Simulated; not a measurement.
**HSe+ (singlet): one geometry, many settings at distance Se1–H2 = 2.711 Å**

Aim: run HSe+ (singlet) at one geometry under a spread of methods and options, and see what each costs and gives.

The runs use an electronic-structure code, Gaussian basis; the settings change from run to run.

19 further runs of the same task are left out: 1 for a mislabelled method, 14 that didn't finish, 4 set aside as unsound or not needed.

### 1 The geometry

The geometry derives from a PBE0/def2-TZVP stationary point (not a proven minimum). One bond is set to the value named and the two fragments are kept rigid. No spin-orbit coupling is included. The filled d shell of Se may be among the frozen orbitals whatever the setting's name suggests; the logs give the count.

2 atoms, charge 1, spin multiplicity 1.

Atoms are counted from 1 here; the program's logs count them from 0.

No contacts short enough for the rule that draws bonds.

### 2 NEVPT2(4,4)/def2-mTZVP

The input, in.yaml:

```yaml
crystal:
  periodic: [false, false, false]
  atoms:
    - {symbol: Se, position_ang: [0.000000, 0.000000, 0.000000]}
    - {symbol: H, position_ang: [0.000000, 0.000000, 2.711000]}
basis:
  gaussian: {orbitals: def2-mTZVP}
total_charge: 1
correlation: {method: sc_nevpt2, electrons: all, active_space: {window: {electrons: 4, orbitals: 4}, states: [{multiplicity: 1, weights: [0.5, 0.5, 1, 1]}]}}
output: {forces: true}
```

Started as:

```console
> dft run in.yaml --threads 1 --pin off --events-out ev --progress --plain --max-ram 2393MiB
```

Standard output:

```text
Functional definition: HF
  name "HF"
  cite "Fock, Z. Phys. 61, 126 (1930) doi:10.1007/BF01340294"
  parent pbe
  exchange = exact_x
  correlation = 0
547 factors; integrals over basis functions are off by at most 2.4e-7 eV
mean field evaluation 1: about -65302.3194 eV, gradient 1.5e1 eV
mean field evaluation 2: about -65302.3237 eV, gradient 1.5e1 eV
mean field evaluation 4: about -65303.4094 eV, gradient 1.6e0 eV
mean field evaluation 8: about -65303.4248 eV, gradient 5.1e-2 eV
mean field evaluation 16: about -65303.4237 eV, gradient 4.0e-1 eV
mean field -65303.42480842 eV, -2399.8565974582 hartree, gradient 8.8e-6 eV, S^2 0.000000; 2 other end points of the search recorded, 0 dependent functions left out; unrestricted orbitals would lower it
reference -65303.42480842 eV, -2399.8565974582 hartree; 17, 17 occupied and 22, 22 virtual orbitals, 547 factors
state -65305.91688048 eV, -2399.9481794174 hartree
state -65305.91688048 eV, -2399.9481794174 hartree
state -65305.35003984 eV, -2399.9273484081 hartree
state -65305.35003984 eV, -2399.9273484081 hartree
state -65305.91688048 eV, -2399.9481794174 hartree; corrected -65312.51822357 eV, -2400.1907743013 hartree
state -65305.91688048 eV, -2399.9481794174 hartree; corrected -65312.51822357 eV, -2400.1907743013 hartree
state -65305.35003984 eV, -2399.9273484081 hartree; corrected -65311.92309025 eV, -2400.1689035551 hartree
state -65305.35003984 eV, -2399.9273484081 hartree; corrected -65311.92309025 eV, -2400.1689035551 hartree
the calculation of the forces begins
Total energy: -65312.12146802 eV, -2400.1761938039 hartree
Atom 0 at     0.000000     0.000000     0.000000 Å, force     0.000000    -0.000000     0.422173 eV/Å
Atom 1 at     0.000000     0.000000     2.711000 Å, force    -0.000000     0.000000    -0.422173 eV/Å
Dipole moment:    -0.000000    -0.000000     0.114310 e Å
```

Run time: 1.8 s. Hardware: 1 thread of Arm Neoverse V1, shared host.

From the report: 10 determinants; active occupations (of the averaged states) 1.23, 1.09, 1.09, 0.60.

### 3 CCSD on RHF/x2c-TZVPPall

The input, in.yaml:

```yaml
crystal:
  periodic: [false, false, false]
  atoms:
    - {symbol: Se, position_ang: [0.000000, 0.000000, 0.000000]}
    - {symbol: H, position_ang: [0.000000, 0.000000, 2.711000]}
basis:
  gaussian: {orbitals: x2c-TZVPPall}
total_charge: 1
magnetization: {spin_polarized: false}
correlation: {method: ccsd, electrons: valence}
accuracy: high
```

Launched as before.

Standard output:

```text
Functional definition: HF
  name "HF"
  cite "Fock, Z. Phys. 61, 126 (1930) doi:10.1007/BF01340294"
  parent pbe
  exchange = exact_x
  correlation = 0
696 factors; integrals over basis functions are off by at most 4.4e-9 eV
mean field evaluation 1: about -66071.2757 eV, gradient 1.6e1 eV
mean field evaluation 2: about -66071.2881 eV, gradient 1.6e1 eV
mean field evaluation 4: about -66072.4430 eV, gradient 1.6e0 eV
mean field evaluation 8: about -66072.4615 eV, gradient 1.1e-1 eV
mean field evaluation 16: about -66072.4615 eV, gradient 1.9e-8 eV
mean field evaluation 32: about -66072.4615 eV, gradient 9.5e-5 eV
mean field evaluation 64: about -66072.4614 eV, gradient 1.0e-1 eV
mean field -66072.46145384 eV, -2428.1181729056 hartree, gradient 2.6e-8 eV, S^2 0.000000; 2 other end points of the search recorded, 0 dependent functions left out; unrestricted orbitals would lower it
mean field evaluation 96: about -66072.4252 eV, gradient 1.6e0 eV
mean field evaluation 128: about -66072.4596 eV, gradient 3.2e-1 eV
mean field evaluation 160: about -66075.7131 eV, gradient 7.1e-1 eV
mean field evaluation 192: about -66072.4615 eV, gradient 3.2e-3 eV
mean field evaluation 224: about -66075.7195 eV, gradient 5.1e-1 eV
mean field evaluation 256: about -66073.8497 eV, gradient 3.8e0 eV
mean field evaluation 288: about -66075.3181 eV, gradient 6.9e-1 eV
unrestricted determinant -66075.73660597 eV, -2428.2385325265 hartree, S^2 1.9090
9 core orbitals not correlated: weight in the atoms' cores, before any rotation towards them, 1.000 or more for the frozen orbitals, at most 0.000 for the correlated occupied ones
reference -66072.46145384 eV, -2428.1181729056 hartree; 8, 8 occupied and 45, 45 virtual orbitals, 696 factors
second order -6.88602479 eV of doubles, -0.00000000 eV of singles
cycle   1  -7.01572686 eV  change   -4.0e-1 eV  update   1.1e-1
cycle   2  -7.53524355 eV  change   -5.2e-1 eV  update   6.7e-2
cycle   3  -7.71765324 eV  change   -1.8e-1 eV  update   4.5e-2
cycle   4  -7.72153931 eV  change   -3.9e-3 eV  update   2.2e-2
cycle   5  -7.75889932 eV  change   -3.7e-2 eV  update   1.5e-2
cycle   6  -7.78608377 eV  change   -2.7e-2 eV  update   1.2e-2
cycle   7  -7.81358099 eV  change   -2.7e-2 eV  update   7.9e-3
cycle   8  -7.82983724 eV  change   -1.6e-2 eV  update   2.5e-3
cycle   9  -7.82855167 eV  change    1.3e-3 eV  update   1.0e-3
cycle  10  -7.82783674 eV  change    7.1e-4 eV  update   4.1e-4
cycle  11  -7.82833424 eV  change   -5.0e-4 eV  update   1.6e-4
cycle  12  -7.82820691 eV  change    1.3e-4 eV  update   5.1e-5
cycle  13  -7.82822655 eV  change   -2.0e-5 eV  update   1.3e-5
cycle  14  -7.82820920 eV  change    1.7e-5 eV  update   5.4e-6
cycle  15  -7.82820322 eV  change    6.0e-6 eV  update   1.8e-6
cycle  16  -7.82820400 eV  change   -7.8e-7 eV  update   5.8e-7
cycle  17  -7.82820465 eV  change   -6.5e-7 eV  update   2.4e-7
cycle  18  -7.82820435 eV  change    3.0e-7 eV  update   8.8e-8
cycle  19  -7.82820454 eV  change   -1.8e-7 eV  update   7.0e-8
cycle  20  -7.82820465 eV  change   -1.1e-7 eV  update   9.8e-8
cycle  21  -7.82820260 eV  change    2.0e-6 eV  update   6.1e-7
cycle  22  -7.82820193 eV  change    6.8e-7 eV  update   3.5e-7
cycle  23  -7.82820053 eV  change    1.4e-6 eV  update   1.7e-7
cycle  24  -7.82820034 eV  change    1.9e-7 eV  update   9.5e-8
cycle  25  -7.82820072 eV  change   -3.9e-7 eV  update   1.2e-7
cycle  26  -7.82820132 eV  change   -6.0e-7 eV  update   6.7e-8
cycle  27  -7.82820137 eV  change   -5.1e-8 eV  update   1.0e-8
cycle  28  -7.82820136 eV  change    1.5e-8 eV  update   4.6e-9
cycle  29  -7.82820135 eV  change    8.8e-9 eV  update   1.8e-9
cycle  30  -7.82820135 eV  change  -8.8e-10 eV  update  5.8e-10
WARN: these amplitudes may be one of several solutions (largest doubles amplitude 0.38, level shift 1.39 eV)
Total energy: -66080.28965519 eV, -2428.4058539991 hartree
Relativity: scalar
```

Run time: 6.5 s. Hardware: 1 thread of Arm Neoverse V1, shared host.

From the report: correlation -7.8282 eV; T1 0.032; largest double amplitude 0.38. The report flags that the cluster equations may have other roots.

### 4 CCSDT on RHF/cc-pVTZ-DK

The input, in.yaml:

```yaml
crystal:
  periodic: [false, false, false]
  atoms:
    - {symbol: Se, position_ang: [0.000000, 0.000000, 0.000000]}
    - {symbol: H, position_ang: [0.000000, 0.000000, 2.711000]}
basis:
  gaussian: {orbitals: cc-pVTZ-DK, point_charges: [{charge: -1.00, position_ang: [4.622, 0.239, 0.542]}]}
total_charge: 1
magnetization: {spin_polarized: false}
correlation: {method: ccsdt, electrons: outside_noble_gas}
```

The command is unchanged.

Standard output:

```text
Functional definition: HF
  name "HF"
  cite "Fock, Z. Phys. 61, 126 (1930) doi:10.1007/BF01340294"
  parent pbe
  exchange = exact_x
  correlation = 0
555 factors; integrals over basis functions are off by at most 2.3e-7 eV
mean field evaluation 1: about -66074.4617 eV, gradient 1.5e1 eV
mean field evaluation 2: about -66074.4685 eV, gradient 1.5e1 eV
mean field evaluation 4: about -66075.6321 eV, gradient 1.5e0 eV
mean field evaluation 8: about -66075.6484 eV, gradient 7.7e-2 eV
mean field evaluation 16: about -66074.4620 eV, gradient 1.5e1 eV
mean field evaluation 32: about -66075.3611 eV, gradient 8.1e0 eV
mean field evaluation 64: about -66075.3962 eV, gradient 1.2e-1 eV
mean field -66075.64837723 eV, -2428.2352901800 hartree, gradient 1.1e-6 eV, S^2 0.000000; 5 other end points of the search recorded, 0 dependent functions left out; unrestricted orbitals would lower it
mean field evaluation 96: about -66075.8507 eV, gradient 2.5e1 eV
determinant -66075.64837723 eV, -2428.2352901800 hartree, with singles and doubles -66080.51980238 eV, -2428.4143117522 hartree
determinant -66075.39687897 eV, -2428.2260477894 hartree, with singles and doubles -66080.30794084 eV, -2428.4065259843 hartree
determinant -66075.64837723 eV, -2428.2352901800 hartree, with singles and doubles -66080.58032351 eV, -2428.4165358631 hartree
determinant -66075.39687897 eV, -2428.2260477894 hartree, with singles and doubles -66080.41280443 eV, -2428.4103796503 hartree
mean field evaluation 128: about -66075.6473 eV, gradient 2.5e-1 eV
mean field evaluation 160: about -66078.9032 eV, gradient 3.1e-2 eV
mean field evaluation 192: about -66077.2630 eV, gradient 1.4e-1 eV
mean field evaluation 224: about -66075.6484 eV, gradient 1.9e-4 eV
mean field evaluation 256: about -66078.9026 eV, gradient 1.0e-1 eV
mean field evaluation 288: about -66078.9027 eV, gradient 5.3e-3 eV
mean field evaluation 320: about -66078.6298 eV, gradient 3.6e0 eV
mean field evaluation 352: about -66078.9014 eV, gradient 3.1e-2 eV
mean field evaluation 384: about -66078.9027 eV, gradient 1.4e-3 eV
unrestricted determinant -66078.90266965 eV, -2428.3548832206 hartree, S^2 1.9168
14 core orbitals not correlated: weight in the atoms' cores, before any rotation towards them, 1.000 or more for the frozen orbitals, at most 0.000 for the correlated occupied ones
reference -66075.64837723 eV, -2428.2352901800 hartree; 3, 3 occupied and 40, 40 virtual orbitals, 555 factors
second order -3.69028929 eV of doubles, -0.00000000 eV of singles
cycle   1  -4.11047029 eV  change   -6.9e-1 eV  update   1.1e-1
cycle   2  -4.78793643 eV  change   -6.8e-1 eV  update   7.9e-2
cycle   3  -5.09269854 eV  change   -3.0e-1 eV  update   5.2e-2
cycle   4  -5.05930355 eV  change    3.3e-2 eV  update   2.7e-2
cycle   5  -5.11699411 eV  change   -5.8e-2 eV  update   2.2e-2
cycle   6  -5.14325508 eV  change   -2.6e-2 eV  update   2.0e-2
cycle   7  -5.25623657 eV  change   -1.1e-1 eV  update   1.8e-2
cycle   8  -5.41577592 eV  change   -1.6e-1 eV  update   1.3e-2
cycle   9  -5.39897712 eV  change    1.7e-2 eV  update   6.0e-3
cycle  10  -5.41968842 eV  change   -2.1e-2 eV  update   3.7e-3
cycle  11  -5.42460555 eV  change   -4.9e-3 eV  update   1.9e-3
cycle  12  -5.41782311 eV  change    6.8e-3 eV  update   8.3e-4
cycle  13  -5.42284134 eV  change   -5.0e-3 eV  update   4.7e-4
cycle  14  -5.42012654 eV  change    2.7e-3 eV  update   3.2e-4
cycle  15  -5.42089708 eV  change   -7.7e-4 eV  update   2.2e-4
cycle  16  -5.42076617 eV  change    1.3e-4 eV  update   1.9e-4
cycle  17  -5.42070821 eV  change    5.8e-5 eV  update   1.6e-4
cycle  18  -5.42067046 eV  change    3.8e-5 eV  update   1.2e-4
cycle  19  -5.42063769 eV  change    3.3e-5 eV  update   8.7e-5
cycle  20  -5.42068180 eV  change   -4.4e-5 eV  update   5.1e-5
cycle  21  -5.42071485 eV  change   -3.3e-5 eV  update   3.8e-5
cycle  22  -5.42073682 eV  change   -2.2e-5 eV  update   2.9e-5
cycle  23  -5.42077960 eV  change   -4.3e-5 eV  update   2.0e-5
cycle  24  -5.42077773 eV  change    1.9e-6 eV  update   1.6e-5
cycle  25  -5.42076648 eV  change    1.1e-5 eV  update   6.0e-6
cycle  26  -5.42074236 eV  change    2.4e-5 eV  update   4.8e-6
cycle  27  -5.42071869 eV  change    2.4e-5 eV  update   2.6e-6
cycle  28  -5.42071188 eV  change    6.8e-6 eV  update   1.3e-6
cycle  29  -5.42071193 eV  change   -4.5e-8 eV  update   6.7e-7
cycle  30  -5.42071156 eV  change    3.7e-7 eV  update   4.1e-7
cycle  31  -5.42071078 eV  change    7.7e-7 eV  update   2.8e-7
cycle  32  -5.42071032 eV  change    4.6e-7 eV  update   2.0e-7
WARN: these amplitudes may be one of several solutions (largest doubles amplitude 0.74, level shift 1.60 eV)
Total energy: -66081.06908755 eV, -2428.4344976100 hartree
Relativity: scalar
```

It took 12 s on 1 thread of Arm Neoverse V1, shared host.

From the report: correlation -5.4207 eV; T1 0.063; largest double amplitude 0.74. The report flags that the cluster equations may have other roots.

### 5 CASCI(4,4)/aug-cc-pVDZ

The input, in.yaml:

```yaml
crystal:
  periodic: [false, false, false]
  atoms:
    - {symbol: Se, position_ang: [0.000000, 0.000000, 0.000000]}
    - {symbol: H, position_ang: [0.000000, 0.000000, 2.711000]}
basis:
  gaussian: {orbitals: aug-cc-pVDZ}
total_charge: 1
correlation: {active_space: {window: {electrons: 4, orbitals: 4}, fixed_orbitals: true, states: [{multiplicity: 1, weights: [1, 1, 1]}], root: 2}}
```

Same command.

Standard output:

```text
Functional definition: HF
  name "HF"
  cite "Fock, Z. Phys. 61, 126 (1930) doi:10.1007/BF01340294"
  parent pbe
  exchange = exact_x
  correlation = 0
769 factors; integrals over basis functions are off by at most 2.4e-7 eV
mean field evaluation 1: about -65301.7953 eV, gradient 1.2e1 eV
mean field evaluation 2: about -65301.7953 eV, gradient 1.2e1 eV
mean field evaluation 4: about -65302.8480 eV, gradient 1.3e0 eV
mean field evaluation 8: about -65302.8623 eV, gradient 2.7e-4 eV
mean field evaluation 16: about -65302.8623 eV, gradient 1.7e-6 eV
mean field -65302.86228911 eV, -2399.8359252550 hartree, gradient 4.3e-7 eV, S^2 0.000000; 2 other end points of the search recorded, 0 dependent functions left out
reference -65302.86228911 eV, -2399.8359252550 hartree; 17, 17 occupied and 28, 28 virtual orbitals, 769 factors
state -65304.61332194 eV, -2399.9002745247 hartree
state -65304.56862506 eV, -2399.8986319444 hartree
state -65303.81978221 eV, -2399.8711124774 hartree
Total energy: -65303.81978221 eV, -2399.8711124774 hartree
```

Wall time 0.78 s (1 thread of Arm Neoverse V1, shared host).

From the report: 10 determinants; active occupations (of the averaged states) 1.47, 1.33, 0.85, 0.36.

### 6 CCSD on RHF/def2-mTZVP

The input, in.yaml:

```yaml
crystal:
  periodic: [false, false, false]
  atoms:
    - {symbol: Se, position_ang: [0.000000, 0.000000, 0.000000]}
    - {symbol: H, position_ang: [0.000000, 0.000000, 2.711000]}
basis:
  gaussian: {orbitals: def2-mTZVP}
total_charge: 1
magnetization: {spin_polarized: false}
correlation: {method: ccsd, electrons: outside_noble_gas}
output: {forces: true}
```

Same command.

Standard output:

```text
Functional definition: HF
  name "HF"
  cite "Fock, Z. Phys. 61, 126 (1930) doi:10.1007/BF01340294"
  parent pbe
  exchange = exact_x
  correlation = 0
363 factors; integrals over basis functions are off by at most 3.1e-4 eV
mean field evaluation 1: about -65302.3208 eV, gradient 1.5e1 eV
mean field evaluation 2: about -65302.3238 eV, gradient 1.5e1 eV
mean field evaluation 4: about -65303.4093 eV, gradient 1.6e0 eV
mean field evaluation 8: about -65303.4248 eV, gradient 5.1e-2 eV
mean field evaluation 16: about -65303.4150 eV, gradient 3.9e-1 eV
mean field evaluation 32: about -65303.4180 eV, gradient 7.3e-1 eV
mean field -65303.42480943 eV, -2399.8565974955 hartree, gradient 9.2e-6 eV, S^2 0.000000; 2 other end points of the search recorded, 0 dependent functions left out; unrestricted orbitals would lower it
mean field evaluation 64: about -65303.7437 eV, gradient 1.7e1 eV
mean field evaluation 96: about -65304.9646 eV, gradient 2.9e-1 eV
mean field evaluation 128: about -65304.9655 eV, gradient 2.7e-4 eV
mean field evaluation 160: about -65306.6164 eV, gradient 3.2e-1 eV
mean field evaluation 192: about -65306.2850 eV, gradient 5.5e-1 eV
mean field evaluation 224: about -65302.7546 eV, gradient 9.3e0 eV
mean field evaluation 256: about -65306.2678 eV, gradient 6.8e-4 eV
unrestricted determinant -65306.69550534 eV, -2399.9767933530 hartree, S^2 1.9089
14 core orbitals not correlated: weight in the atoms' cores, before any rotation towards them, 1.000 or more for the frozen orbitals, at most 0.000 for the correlated occupied ones
reference -65303.42480943 eV, -2399.8565974955 hartree; 3, 3 occupied and 22, 22 virtual orbitals, 363 factors
second order -3.10516937 eV of doubles, -0.00000000 eV of singles
cycle   1  -3.51103020 eV  change   -6.7e-1 eV  update   1.1e-1
cycle   2  -4.12176260 eV  change   -6.1e-1 eV  update   7.6e-2
cycle   3  -4.26755486 eV  change   -1.5e-1 eV  update   3.8e-2
cycle   4  -4.27811994 eV  change   -1.1e-2 eV  update   2.1e-2
cycle   5  -4.31182915 eV  change   -3.4e-2 eV  update   1.7e-2
cycle   6  -4.32903508 eV  change   -1.7e-2 eV  update   1.4e-2
cycle   7  -4.41355770 eV  change   -8.5e-2 eV  update   1.0e-2
cycle   8  -4.42469334 eV  change   -1.1e-2 eV  update   3.4e-3
cycle   9  -4.41746011 eV  change    7.2e-3 eV  update   1.5e-3
cycle  10  -4.42139074 eV  change   -3.9e-3 eV  update   7.1e-4
cycle  11  -4.42067723 eV  change    7.1e-4 eV  update   2.2e-4
cycle  12  -4.42076881 eV  change   -9.2e-5 eV  update   4.7e-5
cycle  13  -4.42074447 eV  change    2.4e-5 eV  update   1.5e-5
cycle  14  -4.42072688 eV  change    1.8e-5 eV  update   4.5e-6
cycle  15  -4.42073375 eV  change   -6.9e-6 eV  update   1.2e-6
cycle  16  -4.42073374 eV  change    1.4e-8 eV  update   3.7e-7
WARN: the results are in doubt because among natural orbitals full CI differs from the method by -0.159 eV
the calculation of the forces begins
Total energy: -65307.84554317 eV, -2400.0190564639 hartree
Atom 0 at     0.000000     0.000000     0.000000 Å, force    -0.000000    -0.000000     1.524220 eV/Å
Atom 1 at     0.000000     0.000000     2.711000 Å, force    -0.000000    -0.000000    -1.524220 eV/Å
Dipole moment:     0.000000     0.000000     0.273952 e Å
In doubt: among natural orbitals full CI differs from the method by -0.159 eV
```

It took 2.4 s on 1 thread of Arm Neoverse V1, shared host.

From the report: correlation -4.4207 eV; T1 0.061; largest double amplitude 0.43. Mind the lines of doubt at the end of the log.

(Continued in part 2 of 2.)
